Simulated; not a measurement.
# BGeHCl (quartet): one geometry, many settings at a displaced geometry (v1)

What do other methods and options give for BGeHCl (quartet) at this geometry, and how long do they take?

Computed with an electronic-structure code, Gaussian basis. Level: the settings change from run to run.

25 further runs of the same task are left out: 9 that didn't finish, 16 set aside as unsound or not needed.

### Step 1. What is computed

The geometry is a PBE0/def2-TZVP stationary point (not a proven minimum) with its atoms shifted at random (size 0.040 Å). No spin-orbit coupling is included. The filled d shell of Ge may be among the frozen orbitals whatever the setting's name suggests; the logs give the count.

4 atoms, charge 0, spin multiplicity 4.

Atoms are counted from 1 here; the program's logs count them from 0.

Bond lengths: Cl1–B2 1.726 Å, B2–Ge3 2.022 Å, Ge3–H4 1.493 Å. Angles: Cl1–B2–Ge3 125.8°, B2–Ge3–H4 126.3°.

### Step 2. HF/cc-pVDZ

Input file in.yaml:

```yaml
crystal:
  periodic: [false, false, false]
  atoms:
    - {symbol: Cl, position_ang: [-0.028008, -0.126307, 2.194739]}
    - {symbol: B, position_ang: [-0.028841, 0.750947, 0.708704]}
    - {symbol: Ge, position_ang: [0.019123, -0.059558, -1.142857]}
    - {symbol: H, position_ang: [-0.083654, 0.680380, -2.435438]}
basis:
  gaussian: {orbitals: cc-pVDZ}
magnetization: {spin_polarized: true, initial_magnetization: 3}
hamiltonian: {xc: hf}
accuracy: high
output: {forces: true, orbitals: {seedname: orbitals}}
```

The run is started by

```sh
$ dft run in.yaml --threads 1 --pin off --events-out ev --progress --plain --max-ram 2393MiB
```

Log:

```text
Functional definition: HF
  name "HF"
  cite "Fock, Z. Phys. 61, 126 (1930) doi:10.1007/BF01340294"
  parent pbe
  exchange = exact_x
  correlation = 0
1356 factors; integrals over basis functions are off by at most 4.4e-9 eV
mean field evaluation 1: about -69660.0155 eV, gradient 9.8e0 eV
mean field evaluation 2: about -69660.0634 eV, gradient 9.8e0 eV
mean field evaluation 4: about -69661.7520 eV, gradient 1.9e0 eV
mean field evaluation 8: about -69661.8516 eV, gradient 1.7e-1 eV
mean field evaluation 16: about -69661.8527 eV, gradient 1.4e-7 eV
mean field evaluation 32: about -69660.1869 eV, gradient 7.1e-1 eV
mean field -69661.85274977 eV, -2560.0258700543 hartree, gradient 2.9e-8 eV, S^2 3.759355; 0 other end points of the search recorded, 0 dependent functions left out
the calculation of the forces begins
reference -69661.85274977 eV, -2560.0258700543 hartree; 29, 26 occupied and 35, 38 virtual orbitals, 1356 factors
Total energy: -69661.85274977 eV, -2560.0258700543 hartree
Atom 0 at    -0.028008    -0.126307     2.194739 Å, force     0.036116    -0.412248     0.540751 eV/Å
Atom 1 at    -0.028841     0.750947     0.708704 Å, force    -0.054609     0.660693    -0.485688 eV/Å
Atom 2 at     0.019123    -0.059558    -1.142857 Å, force     0.045969    -0.781071     0.500823 eV/Å
Atom 3 at    -0.083654     0.680380    -2.435438 Å, force    -0.027475     0.532626    -0.555886 eV/Å
Dipole moment:     0.009734    -0.039612    -0.244089 e Å
```

Run time: 4.2 s. Hardware: 1 thread of Intel Xeon Platinum 8488C, shared host.

From the report: ⟨S²⟩ of the determinant 3.759 (pure quartet: 3.75).

### Step 3. CISDT/STO-3G

Input file in.yaml:

```yaml
crystal:
  periodic: [false, false, false]
  atoms:
    - {symbol: Cl, position_ang: [-0.028008, -0.126307, 2.194739]}
    - {symbol: B, position_ang: [-0.028841, 0.750947, 0.708704]}
    - {symbol: Ge, position_ang: [0.019123, -0.059558, -1.142857]}
    - {symbol: H, position_ang: [-0.083654, 0.680380, -2.435438]}
basis:
  gaussian: {orbitals: STO-3G}
magnetization: {spin_polarized: false, initial_magnetization: 3}
correlation: {active_space: {ras: {orbitals: [6, 3, 4], electrons: 15, max_holes: 3, max_particles: 3}, fixed_orbitals: true}}
scf: {lower_state_search: off}
```

The command is unchanged.

Log:

```text
Functional definition: HF
  name "HF"
  cite "Fock, Z. Phys. 61, 126 (1930) doi:10.1007/BF01340294"
  parent pbe
  exchange = exact_x
  correlation = 0
these checks for a lower state are left out or cut short: stability, starts, cluster_reference, orbital_swaps, neighbouring_geometries, increment
350 factors; integrals over basis functions are off by at most 4.6e-5 eV
mean field evaluation 1: about -68874.9383 eV, gradient 1.3e1 eV
mean field evaluation 2: about -68874.9688 eV, gradient 1.3e1 eV
mean field evaluation 4: about -68876.7440 eV, gradient 1.8e0 eV
mean field evaluation 8: about -68876.7670 eV, gradient 1.2e-2 eV
mean field -68876.76700369 eV, -2531.1745010359 hartree, gradient 1.0e-6 eV, S^2 3.750000; 0 other end points of the search recorded, 0 dependent functions left out
reference -68876.76700369 eV, -2531.1745010359 hartree; 29, 26 occupied and 4, 7 virtual orbitals, 350 factors
state -68877.94368299 eV, -2531.2177432026 hartree
Total energy: -68877.94368299 eV, -2531.2177432026 hartree
Checks for a lower state left out: stability, starts, cluster_reference, orbital_swaps, neighbouring_geometries, increment
```

Wall time 0.9 s (1 thread of Intel Xeon Platinum 8488C, shared host).

From the report: 72,148 determinants.

### Step 4. CCSD(T)/6-31G*

Input file in.yaml:

```yaml
crystal:
  periodic: [false, false, false]
  atoms:
    - {symbol: Cl, position_ang: [-0.028008, -0.126307, 2.194739]}
    - {symbol: B, position_ang: [-0.028841, 0.750947, 0.708704]}
    - {symbol: Ge, position_ang: [0.019123, -0.059558, -1.142857]}
    - {symbol: H, position_ang: [-0.083654, 0.680380, -2.435438]}
basis:
  gaussian: {orbitals: "6-31G*"}
magnetization: {spin_polarized: false, initial_magnetization: 3}
hamiltonian: {xc: {name: B3LYP}}
correlation: {method: ccsd_t, electrons: outside_noble_gas}
output: {forces: true}
```

Launched as before.

Log:

```text
Functional definition: B3LYP
  name "B3LYP"
  cite "Stephens, Devlin, Chabalowski & Frisch, J. Phys. Chem. 98, 11623 (1994) doi:10.1021/j100096a001"
  cite "Becke, Phys. Rev. A 38, 3098 (1988) doi:10.1103/PhysRevA.38.3098"
  cite "Lee, Yang & Parr, Phys. Rev. B 37, 785 (1988) doi:10.1103/PhysRevB.37.785"
  cite "Vosko, Wilk & Nusair, Can. J. Phys. 58, 1200 (1980) doi:10.1139/p80-159"
  parameter a0 = 0.2
  parameter ax = 0.72
  parameter ac = 0.81
  exchange = (1 - a0 - ax)*slater_x + ax*b88_x + a0*exact_x
  correlation = (1 - ac)*vwn_rpa_c + ac*lyp_c
647 factors; integrals over basis functions are off by at most 8.4e-4 eV
mean field evaluation 1: about -69722.7799 eV, gradient 1.6e1 eV
mean field evaluation 2: about -69722.8048 eV, gradient 1.5e1 eV
mean field evaluation 4: about -69723.4673 eV, gradient 3.0e0 eV
mean field evaluation 8: about -69723.5106 eV, gradient 4.7e-2 eV
mean field evaluation 16: about -69723.5106 eV, gradient 1.8e-5 eV
mean field -69723.51058622 eV, -2562.2917537506 hartree, gradient 6.5e-6 eV, S^2 3.750000; 0 other end points of the search recorded, 0 dependent functions left out
mean field evaluation 32: about -69653.1962 eV, gradient 4.5e0 eV
20 core orbitals not correlated: weight in the atoms' cores, before any rotation towards them, 0.999 or more for the frozen orbitals, at most 0.000 for the correlated occupied ones
reference -69653.28919097 eV, -2559.7111650731 hartree; 9, 6 occupied and 42, 45 virtual orbitals, 647 factors
second order -6.96147446 eV of doubles, -0.38163266 eV of singles
cycle   1  -7.66106726 eV  change   -3.3e-1 eV  update   8.0e-2
cycle   2  -7.86146347 eV  change   -2.0e-1 eV  update   2.7e-2
cycle   3  -7.92713112 eV  change   -6.6e-2 eV  update   1.2e-2
cycle   4  -7.92942301 eV  change   -2.3e-3 eV  update   3.9e-3
cycle   5  -7.92948218 eV  change   -5.9e-5 eV  update   1.9e-3
cycle   6  -7.92959481 eV  change   -1.1e-4 eV  update   8.2e-4
cycle   7  -7.92968221 eV  change   -8.7e-5 eV  update   3.5e-4
cycle   8  -7.92977889 eV  change   -9.7e-5 eV  update   1.6e-4
cycle   9  -7.92976602 eV  change    1.3e-5 eV  update   7.3e-5
cycle  10  -7.92975203 eV  change    1.4e-5 eV  update   3.4e-5
cycle  11  -7.92976181 eV  change   -9.8e-6 eV  update   1.9e-5
cycle  12  -7.92975984 eV  change    2.0e-6 eV  update   1.2e-5
cycle  13  -7.92976189 eV  change   -2.0e-6 eV  update   7.3e-6
cycle  14  -7.92975786 eV  change    4.0e-6 eV  update   4.2e-6
cycle  15  -7.92975749 eV  change    3.8e-7 eV  update   1.9e-6
cycle  16  -7.92975733 eV  change    1.6e-7 eV  update   8.1e-7
perturbative correction -0.28247469 eV, -0.0103807533 hartree
the calculation of the forces begins
Total energy: -69661.50142299 eV, -2560.0129590332 hartree
Atom 0 at    -0.028008    -0.126307     2.194739 Å, force     0.036566    -0.159078     0.060297 eV/Å
Atom 1 at    -0.028841     0.750947     0.708704 Å, force    -0.054048     0.418733     0.007928 eV/Å
Atom 2 at     0.019123    -0.059558    -1.142857 Å, force     0.078576    -1.027007     0.945228 eV/Å
Atom 3 at    -0.083654     0.680380    -2.435438 Å, force    -0.061094     0.767352    -1.013453 eV/Å
Dipole moment:     0.006461    -0.024722    -0.257755 e Å
```

It took 16 s on 1 thread of Intel Xeon Platinum 8488C, shared host; peak memory 0.29 GiB.

From the report: correlation -8.2122 eV; T1 0.020; largest double amplitude 0.03. The orbitals are Kohn-Sham ones, so correlation energy and T1 don't compare with those on Hartree-Fock orbitals.

### Step 5. MP2 on ROHF/cc-pVDZ

in.yaml, as its differences from that of step 4:

```diff
@@ -8,6 +8,4 @@
 basis:
-  gaussian: {orbitals: "6-31G*"}
+  gaussian: {orbitals: cc-pVDZ}
 magnetization: {spin_polarized: false, initial_magnetization: 3}
-hamiltonian: {xc: {name: B3LYP}}
-correlation: {method: ccsd_t, electrons: outside_noble_gas}
-output: {forces: true}
+correlation: {method: mp2, electrons: valence}
```

The command is unchanged.

Log:

```text
Functional definition: HF
  name "HF"
  cite "Fock, Z. Phys. 61, 126 (1930) doi:10.1007/BF01340294"
  parent pbe
  exchange = exact_x
  correlation = 0
698 factors; integrals over basis functions are off by at most 1.1e-3 eV
mean field evaluation 1: about -69660.1050 eV, gradient 1.2e1 eV
mean field evaluation 2: about -69660.1390 eV, gradient 1.2e1 eV
mean field evaluation 4: about -69661.7173 eV, gradient 2.0e0 eV
mean field evaluation 8: about -69661.7625 eV, gradient 2.6e-1 eV
mean field -69661.76349783 eV, -2560.0225901061 hartree, gradient 2.9e-6 eV, S^2 3.750000; 0 other end points of the search recorded, 0 dependent functions left out
mean field evaluation 16: about -69660.0245 eV, gradient 9.8e0 eV
mean field evaluation 32: about -69660.8561 eV, gradient 4.4e0 eV
15 core orbitals not correlated: weight in the atoms' cores, before any rotation towards them, 1.000 or more for the frozen orbitals, at most 0.000 for the correlated occupied ones
reference -69661.76349783 eV, -2560.0225901061 hartree; 14, 11 occupied and 35, 38 virtual orbitals, 698 factors
second order -7.38236539 eV of doubles, -0.05887219 eV of singles
Total energy: -69669.20473541 eV, -2560.2960505433 hartree
```

Run time: 1.9 s. Hardware: 1 thread of Intel Xeon Platinum 8488C, shared host.

### Step 6. BCCD(T) on UHF/cc-pVDZ

in.yaml, as its differences from that of step 5:

```diff
@@ -8,4 +8,5 @@
 basis:
-  gaussian: {orbitals: cc-pVDZ}
-magnetization: {spin_polarized: false, initial_magnetization: 3}
-correlation: {method: mp2, electrons: valence}
+  gaussian: {orbitals: cc-pVDZ, point_charges: [{charge: -1.00, position_ang: [4.196, -0.640, 0.343]}]}
+magnetization: {spin_polarized: true, initial_magnetization: 3}
+correlation: {method: bccd_t, electrons: outside_noble_gas}
+output: {forces: true}
```

The command is unchanged.

Log:

```text
Functional definition: HF
  name "HF"
  cite "Fock, Z. Phys. 61, 126 (1930) doi:10.1007/BF01340294"
  parent pbe
  exchange = exact_x
  correlation = 0
698 factors; integrals over basis functions are off by at most 1.1e-3 eV
mean field evaluation 1: about -69660.1395 eV, gradient 1.0e1 eV
mean field evaluation 2: about -69660.1749 eV, gradient 1.0e1 eV
mean field evaluation 4: about -69661.8790 eV, gradient 2.0e0 eV
mean field evaluation 8: about -69661.9865 eV, gradient 1.8e-1 eV
mean field evaluation 16: about -69661.5031 eV, gradient 4.3e0 eV
mean field evaluation 32: about -69660.1853 eV, gradient 1.3e-1 eV
mean field evaluation 64: about -69660.1848 eV, gradient 6.3e-4 eV
mean field -69661.98790221 eV, -2560.0308368149 hartree, gradient 6.5e-6 eV, S^2 3.759407; 1 other end points of the search recorded, 0 dependent functions left out
determinant -69661.98790221 eV, -2560.0308368149 hartree, with singles and doubles -69669.76887607 eV, -2560.3167823300 hartree
determinant -69660.18477877 eV, -2559.9645732506 hartree, with singles and doubles -69667.94512710 eV, -2560.2497607917 hartree
20 core orbitals not correlated: weight in the atoms' cores, before any rotation towards them, 0.999 or more for the frozen orbitals, at most 0.000 for the correlated occupied ones
reference -69661.98790221 eV, -2560.0308368149 hartree; 9, 6 occupied and 35, 38 virtual orbitals, 698 factors
second order -6.82220448 eV of doubles, -0.00000000 eV of singles
cycle   1  -7.76622260 eV  change    1.5e-2 eV  update   1.0e-2
cycle   2  -7.76448924 eV  change    1.7e-3 eV  update   2.8e-3
cycle   3  -7.76421104 eV  change    2.8e-4 eV  update   1.8e-3
cycle   4  -7.76328415 eV  change    9.3e-4 eV  update   1.0e-3
cycle   5  -7.76386299 eV  change   -5.8e-4 eV  update   4.7e-4
cycle   6  -7.76390055 eV  change   -3.8e-5 eV  update   1.6e-4
cycle   7  -7.76388134 eV  change    1.9e-5 eV  update   7.8e-5
cycle   8  -7.76388292 eV  change   -1.6e-6 eV  update   4.1e-5
cycle   9  -7.76387810 eV  change    4.8e-6 eV  update   2.1e-5
cycle  10  -7.76387675 eV  change    1.4e-6 eV  update   1.2e-5
cycle  11  -7.76387875 eV  change   -2.0e-6 eV  update   7.1e-6
cycle  12  -7.76387768 eV  change    1.1e-6 eV  update   4.3e-6
cycle  13  -7.76387841 eV  change   -7.3e-7 eV  update   2.3e-6
cycle  14  -7.76387831 eV  change    9.9e-8 eV  update   9.2e-7
cycle  15  -7.76387835 eV  change   -3.6e-8 eV  update   3.2e-7
perturbative correction -0.25633549 eV, -0.0094201554 hartree
the calculation of the forces begins
Total energy: -69670.00811605 eV, -2560.3255742371 hartree
Atom 0 at    -0.028008    -0.126307     2.194739 Å, force    -0.000401    -0.425196     0.560988 eV/Å
Atom 1 at    -0.028841     0.750947     0.708704 Å, force    -0.023032     0.706841    -0.415098 eV/Å
Atom 2 at     0.019123    -0.059558    -1.142857 Å, force     0.205267    -1.007357     0.779801 eV/Å
Atom 3 at    -0.083654     0.680380    -2.435438 Å, force    -0.086912     0.711553    -0.888002 eV/Å
Dipole moment:     0.218917    -0.152134    -0.189181 e Å
```

It took 12 s on 1 thread of Intel Xeon Platinum 8488C, shared host; peak memory 0.32 GiB.

From the report: ⟨S²⟩ of the determinant 3.759 (pure quartet: 3.75); correlation -8.0202 eV; largest double amplitude 0.04.

(Part 1 of 2 ends here.)
